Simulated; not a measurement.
# Eu (Im-3m): the volume at zero pressure, part 3 of 4

Aim: the volume at which the pressure of Eu (Im-3m) vanishes. The run doesn't test whether this is the element's stable form.

DFT PBE+U (U_eff = 6 eV on Eu 4f), scalar-relativistic, plane waves, PAW.

## (5) Volume adjusted, run 4

The input, input.yaml:

```yaml
crystal:
  lattice:
    - [-2.2679497514, 2.2679497514, 2.2679497514]
    - [2.2679497514, -2.2679497514, 2.2679497514]
    - [2.2679497514, 2.2679497514, -2.2679497514]
  atoms:
    - { symbol: Eu, position: [0.0, 0.0, 0.0], spin: 7.94 }
basis:
  ecutwfc: 300
  ecutrho_ratio: 4
kpoints:
  mp_grid: { grid: [6, 6, 6] }
hamiltonian:
  xc: pbe
  hubbard:
    sites:
      - { species: Eu, l: f, u_eff: 6.0, starting_ns: start.occupation_matrices }
    ns_hold: { iters: 6 }
scf:
  occupations: { method: gaussian, width: 0.05 }
  lower_state_search: "off"
output:
  forces: true
  stress: true
  eigenvalues: true
  populations: true
  hubbard: { sites: [{ species: Eu, l: f }] }
magnetization:
  spin_polarized: true
```

start.occupation_matrices holds the open shells' occupation matrices from the neighbouring geometry.

Launch:

```sh
dft run input.yaml --threads 1 --pin off --max-ram 2560MiB --backend cpu --events-out ev --progress --plain --runs-dir out
```

The log of the run:

```text
Warning: basis.ecutwfc = 300 eV is below the records' recommended 420 eV, and the density's cutoff is lower with it unless basis.ecutrho_ratio is high enough to keep the records' density cutoff: compare with a run at a higher cutoff
Warning: basis.ecutrho_ratio = 4 (ecutrho = 1200 eV) is below the records' recommended 1680 eV
Warning: RAYON_NUM_THREADS=1 ignored (pool sized by the plan → 1); use --threads N
Eu: projections on atomic orbitals take those of the free atom [Kr 4d10] 4f7 5s2 5p6 5d0 6s2, of charge +0.00 (hamiltonian.pseudopotentials.projection_atoms); the dataset's partial waves leave at most 1.0e-3 of an orbital's norm unspanned inside its sphere
hamiltonian.hubbard.sites[].starting_ns: atoms 0 take their starting occupation matrices from start.occupation_matrices, whose run converged (SHA-256 )
Engine: dft, aarch64-unknown-linux-gnu
Pseudopotentials: kind: paw
Pseudopotential: Eu, paw, valence charge 17, recommended cutoff 420 eV (normal), Eu.paw
Functional definition: PBE
  parameter kappa = 0.804
  parameter beta = 0.06672455060314922
  exchange = pbe_x(kappa = kappa, mu = beta*pi^2/3)
  correlation = pbe_c(beta = beta)
Crystal: 1 atoms, lattice volume = 46.662 Å³
Basis set: ecut = 300 eV, 555 PW (Γ), exchange–correlation on 48×48×48 points (8 copies of the dense FFT grid, shifted against one another)
Bands: 17, of which v1, the nominal top of the filled ones, is band 9 counted from 1 (8 counted from 0)
Symmetry: 48 space group operations
Space group: Im-3m (ITA 229), of the structure as read, at distance tolerance 3.6e-5 Å
Magnetic group: BNS 229.140 (UNI 1642), of the structure as read, at distance tolerance 3.6e-5 Å
k-points: 16 of 216
Non-local potential: Eu, projectors of the file, l = 0: 3, l = 1: 2, l = 2: 2, l = 3: 3
PAW form: soft (Blöchl's): semilocal exchange-correlation on the pseudo side does not see the compensation charge
PAW one-centre angular grid: Eu, 590 points (default); XC on 64 Gauss nodes
Initial density: superposition of atomic densities (chi_scale 0.1, normalization cell)
Starting moments: Σ|m| = 7.94 μB on 1 of 1 site
Initial wavefunctions: pseudopotential atomic-orbital guess
Functional: x = pbe(κ = 0.804, μ = 0.2195149727645171), c = pbe(β = 0.06672455060314922)
SCF iter   1: F=—  HF=-8764.432212 eV  |F-HF|=—  |Δ(HF+E_count)|=         —  Δρ=2.78e-1 (↑2.78e-1 ↓2.04e-1)  dr2=2.66e0  dr2_m=2.48e1  M=8.237 μB ∫|m|=8.237 μB  β_m=1.00  ethr=3.10e-3  ⟨swp⟩=4.9  Hψ=2257  notcnv=0
preconditioner: auto → Kerker (q_TF=auto, 2.306 Å⁻¹)  [metal: Δε(μ)=0.036 eV  Ē_g=11.303 eV  σ=0.050 eV  W_gap=0.37  n_scr=12 (ndim 8)  ℏωp=18.8 eV  f_vac=0.000  D(μ)=3.91/eV (n_scr^D=42)]
spin=Collinear: Kerker preconditioning applied to the charge; magnetization (m = ρ↑ − ρ↓) channel mixes plain (no charge-response kernel on spin).
SCF iter   2: F=—  HF=-8759.107494 eV  |F-HF|=—  |Δ(HF+E_count)|=    5.32e0  Δρ=5.49e-2 (↑5.49e-2 ↓1.82e-2)  dr2=6.65e-1  dr2_m=5.33e-1  M=7.795 μB ∫|m|=7.795 μB  β_m=0.30  ethr=3.10e-3  ⟨swp⟩=3.0  Hψ=1617  notcnv=0  defer=28
SCF iter   3: F=—  HF=-8762.284435 eV  |F-HF|=—  |Δ(HF+E_count)|=    3.18e0  Δρ=2.26e-2 (↑2.26e-2 ↓1.19e-2)  dr2=9.86e-2  dr2_m=1.18e-1  M=7.693 μB ∫|m|=7.693 μB  β_m=0.30  ethr=3.10e-3  ⟨swp⟩=2.8  Hψ=1511  notcnv=0  defer=31
SCF iter   4: F=—  HF=-8764.358467 eV  |F-HF|=—  |Δ(HF+E_count)|=    2.07e0  Δρ=9.29e-3 (↑7.55e-3 ↓9.29e-3)  dr2=9.63e-3  dr2_m=2.85e-2  M=7.637 μB ∫|m|=7.637 μB  β_m=0.30  ethr=5.80e-4  ⟨swp⟩=3.2  Hψ=1470  notcnv=0  defer=38
SCF iter   5: F=—  HF=-8765.254429 eV  |F-HF|=—  |Δ(HF+E_count)|=   8.96e-1  Δρ=7.11e-3 (↑5.57e-3 ↓7.11e-3)  dr2=1.08e-3  dr2_m=1.65e-2  M=7.593 μB ∫|m|=7.593 μB  β_m=0.30  ethr=5.66e-5  ⟨swp⟩=2.7  Hψ=1124  notcnv=0  defer=42
SCF iter   6: F=—  HF=-8765.783413 eV  |F-HF|=—  |Δ(HF+E_count)|=   5.29e-1  Δρ=4.27e-3 (↑4.07e-3 ↓4.27e-3)  dr2=4.45e-4  dr2_m=7.23e-3  M=7.565 μB ∫|m|=7.565 μB  β_m=0.30  ethr=6.36e-6  ⟨swp⟩=3.0  Hψ=1111  notcnv=0  defer=41
SCF iter   7: F=—  HF=-8766.010351 eV  |F-HF|=—  |Δ(HF+E_count)|=   2.27e-1  Δρ=2.86e-3 (↑2.86e-3 ↓2.82e-3)  dr2=1.31e-4  dr2_m=3.41e-3  M=7.541 μB ∫|m|=7.541 μB  β_m=0.30  ethr=2.62e-6  ⟨swp⟩=2.7  Hψ=1065  notcnv=0  defer=41
Mixer restart at iter 7: flushing history
SCF iter   8: F=—  HF=-8766.113646 eV  |F-HF|=—  |Δ(HF+E_count)|=         —  Δρ=2.74e-3 (↑2.74e-3 ↓2.14e-3)  dr2=6.78e-4  dr2_m=2.34e-3  M=7.529 μB ∫|m|=7.529 μB  β_m=0.30  ethr=7.68e-7  ⟨swp⟩=2.6  Hψ=1090  notcnv=0  defer=41
SCF iter   9: F=—  HF=-8766.163196 eV  |F-HF|=—  |Δ(HF+E_count)|=   4.95e-2  Δρ=1.83e-3 (↑1.83e-3 ↓1.64e-3)  dr2=2.13e-4  dr2_m=1.20e-3  M=7.522 μB ∫|m|=7.522 μB  β_m=0.30  ethr=7.68e-7  ⟨swp⟩=2.4  Hψ=989  notcnv=0  defer=41
Mixer restart at iter 9: flushing history
spin-set hold released at iteration 9 (site moments contracting): the magnetisation degrees of freedom join the quasi-Newton model from the next iteration; the mixer history was flushed
SCF iter  10: F=—  HF=-8766.187786 eV  |F-HF|=—  |Δ(HF+E_count)|=   2.46e-2  Δρ=1.33e-3 (↑1.33e-3 ↓1.29e-3)  dr2=8.85e-5  dr2_m=6.97e-4  M=7.518 μB ∫|m|=7.518 μB  β_m=0.63  ethr=7.68e-7  ⟨swp⟩=2.1  Hψ=940  notcnv=0  defer=41
SCF iter  11: F=—  HF=-8766.212952 eV  |F-HF|=—  |Δ(HF+E_count)|=   2.52e-2  Δρ=3.72e-4 (↑3.20e-4 ↓3.72e-4)  dr2=9.28e-6  dr2_m=4.98e-5  M=7.510 μB ∫|m|=7.510 μB  β_m=0.79  ethr=5.20e-7  ⟨swp⟩=3.1  Hψ=1147  notcnv=0  defer=41
SCF iter  12: F=—  HF=-8766.213040 eV  |F-HF|=—  |Δ(HF+E_count)|=   8.82e-5  Δρ=2.34e-4 (↑2.34e-4 ↓7.17e-5)  dr2=8.12e-6  dr2_m=9.80e-6  M=7.510 μB ∫|m|=7.510 μB  β_m=0.79  ethr=5.46e-8  ⟨swp⟩=2.2  Hψ=871  notcnv=0  defer=41
SCF iter  13: F=—  HF=-8766.213040 eV  |F-HF|=—  |Δ(HF+E_count)|=   5.41e-7  Δρ=6.11e-5 (↑6.11e-5 ↓3.01e-5)  dr2=3.14e-6  dr2_m=2.81e-7  M=7.510 μB ∫|m|=7.510 μB  β_m=0.66  ethr=4.78e-8  ⟨swp⟩=2.0  Hψ=818  notcnv=0  defer=41
SCF iter  14: F=—  HF=-8766.213039 eV  |F-HF|=—  |Δ(HF+E_count)|=   9.55e-7  Δρ=2.26e-5 (↑2.26e-5 ↓1.11e-5)  dr2=5.03e-7  dr2_m=3.92e-8  M=7.510 μB ∫|m|=7.510 μB  β_m=0.83  ethr=1.85e-8  ⟨swp⟩=2.0  Hψ=713  notcnv=0  defer=41
iter 15 met the thresholds in force, and the SCF goes on: an eigenvalue changes by 0.95 meV, over its tolerance of 0.50 meV (output.eigenvalues, Limitations)
SCF iter  15: F=-8766.213039 eV  HF=-8766.213039 eV  |F-HF|=2.25e-8  |Δ(HF+E_count)|=   8.85e-8  Δρ=3.85e-6 (↑3.85e-6 ↓2.07e-6)  dr2=1.82e-8  dr2_m=8.72e-10  M=7.510 μB ∫|m|=7.510 μB  β_m=0.79  ethr=5.88e-10  ⟨swp⟩=8.1  Hψ=2790  notcnv=0
SCF iter  16: F=-8766.213039 eV  HF=-8766.213039 eV  |F-HF|=1.82e-12  |Δ(HF+E_count)|=   4.13e-9  Δρ=3.52e-7 (↑3.08e-7 ↓3.52e-7)  dr2=1.76e-10  dr2_m=1.24e-11  M=7.510 μB ∫|m|=7.510 μB  ethr=1.07e-10  ⟨swp⟩=2.5  Hψ=1726  notcnv=0
SCF 1 converged in 16 iterations: F = -8766.213039 eV  dr2 = 1.76e-10
SCF converged after 16 iterations
an eigenvalue changed by more than its tolerance at an iteration that met the thresholds in force, so the SCF went on 1 time: the last check found none over its tolerance
Magnetization: 7.5098 μB (12.2549 up, 4.7451 down)
Absolute magnetization: 7.5098 μB (∫|ρ↑−ρ↓|, with the PAW one-centre terms)
Spin contamination: 0.0044 ħ² per cell (⟨S²⟩ above its minimum at these occupations)
Per-site moments (μB) at R_I (Å): [(7.209773650213864, 1.620384231855677)]
Free energy (F): -8766.213039 eV
Harris-Foulkes:  -8766.213039 eV  (|F-HF|=1.82e-12)
Internal energy: -8766.211575 eV  (E = F + TS)
E sigma→0 (E₀):  -8766.212307 eV
Entropy (-TS):   -0.001463 eV (-1.463 meV/atom)
Fermi energy:    8.111352 eV
--- Per-component energies (eV) ---
  E_band       = -77.350000
  E_kinetic    = 346.672909
  E_local      = -2263.295701  (includes V_loc(G=0)·N_el)
  E_nonlocal   = 485.365013
  E_hartree    = 903.495038
  E_xc         = -174.417237
  E_vxc        = -199.205441  (∫ρ·V_xc dr)
  E_hubbard    = 0.055208  (on-site DFT+U / exact-exchange correction)
  E_vhub       = -20.840111  (the Hubbard potential's part of the band-sum identity)
  E_paw        = -6394.664777  (= ΣΔE_a)
  E_vpaw       = -233.036109  (= ΣTr[D̂ρ^β])
  E_aug_tail   = -0.000004  (compensation charges beyond the density's cutoff)
  E_ewald      = -1669.422024
  E_smearing   = -0.001463  (= −TS)
  E_closure    = -0.000000  (closes the sum)
  Σ components = -8766.213039   (vs F -8766.213039, Δ=0.00e0)
--- Specified on-site occupations, and those of the state reported ---
  electrons in the specified blocks: 6.9855 specified, 6.9835 found
  site 0 (l=f) ↑: largest change of an orbital's occupation 0.0004; electrons 6.9846 specified, 6.9825 found; spectral distance 0.0008
  site 0 (l=f) ↓: largest change of an orbital's occupation 0.0000; electrons 0.0009 specified, 0.0010 found; spectral distance 0.0000
--- Forces (eV/Å), atoms counted from 1 ---
  atom   1  Eu     0.00000000    -0.00000000    -0.00000000
  max |Σ_I F_I| component: 3.49e-32 eV/Å
--- Stress (GPa, compression-positive) ---
        0.122028       0.000000      -0.000000
        0.000000       0.122028       0.000000
        0.000000       0.000000       0.122028
  P = ⅓ Tr σ = 0.1220 GPa (1.220 kbar)
--- Band table (eV; the first three rows and the last of 32) ---
  k-point 0 ↑: bands = ["-33.1756", "-11.8704", "-11.8704", "-11.8704", "3.8472", "5.1699", "5.1699", "5.1699", "5.3189", "5.3189", "5.3189", "5.3722", "9.9635", "9.9635", "9.9635", "11.4743", "11.4743"]
  k-point 1 ↑: bands = ["-33.1705", "-11.9556", "-11.8979", "-11.8706", "4.4070", "5.1779", "5.1834", "5.1952", "5.2963", "5.3039", "5.3109", "5.3453", "9.5763", "9.6322", "10.5621", "11.1562", "11.5162"]
  k-point 2 ↑: bands = ["-33.1585", "-12.1204", "-11.9527", "-11.8713", "5.1728", "5.2134", "5.2507", "5.2645", "5.2817", "5.3106", "5.3409", "5.7389", "8.7540", "8.9405", "11.3916", "11.7744", "12.1588"]
  k-point 15 ↓: bands = ["-29.9135", "-9.7039", "-9.7039", "-9.7039", "8.0491", "8.0491", "13.2608", "13.2608", "13.2608", "14.4233", "14.4233", "14.4233", "15.6927", "16.1256", "16.1256", "16.1256", "16.1870"]
Occupation matrices written to <dir>
--- Löwdin populations: 1 site ---
  site symbol       q [e]    m [muB]
     0     Eu     16.9693     7.4982
  spilling = 0.001807 (of n_electrons = 17.000000)
--- Occupation matrices: 1 shell (run DFT+U table (all-electron-ortho-atomic); ε = 3.21e-6) ---
  Eu0 f_4F: site group Oh (m-3m)
  Eu0 f_4F up     Tr n = 6.9825  λ = 0.997 0.997 0.997 0.998 0.998 0.998 0.998  [3× z(x2-y2) 0.33 (T2u 1.00) T2u(1.00) | xyz 1.00 (A2u 1.00) A2u(1.00) | 3× z3 0.33 (T1u 1.00) T1u(1.00)]
  Eu0 f_4F dn     Tr n = 0.0010  λ = 0.000 0.000 0.000 0.000 0.000 0.000 0.000  [3× z(x2-y2) 0.33 (T2u 1.00) T2u(1.00) | 3× z3 0.33 (T1u 1.00) T1u(1.00) | xyz 1.00 (A2u 1.00) A2u(1.00)]
  specified occupation → Eu0 f_4F up: matrix, ‖Δ‖_F = 0.0008, Tr Δ = +0.0021, displaced = 0.0010, d_λ = 0.0008; orbital distance = 0.0000
  specified occupation → Eu0 f_4F dn: matrix, ‖Δ‖_F = 0.0000, Tr Δ = -0.0001, displaced = 0.0001, d_λ = 0.0000; orbital distance = 0.0000
  Tr n, λ and their labels are of the run-group-symmetrised matrices; stabiliser: 48 of 96 elements of G0×{1,Θ} (closed), max defect 4.1e-15 at τ = 6.8e-7
```

Wall time 2.7 s (1 thread of Arm Neoverse V2, shared host); peak memory 0.28 GiB.

In short: volume 46.662 Å³/atom, pressure 0.12 GPa, metallic, moments in the atoms' spheres Eu 7.21 μB.

[end of part 3 of 4]
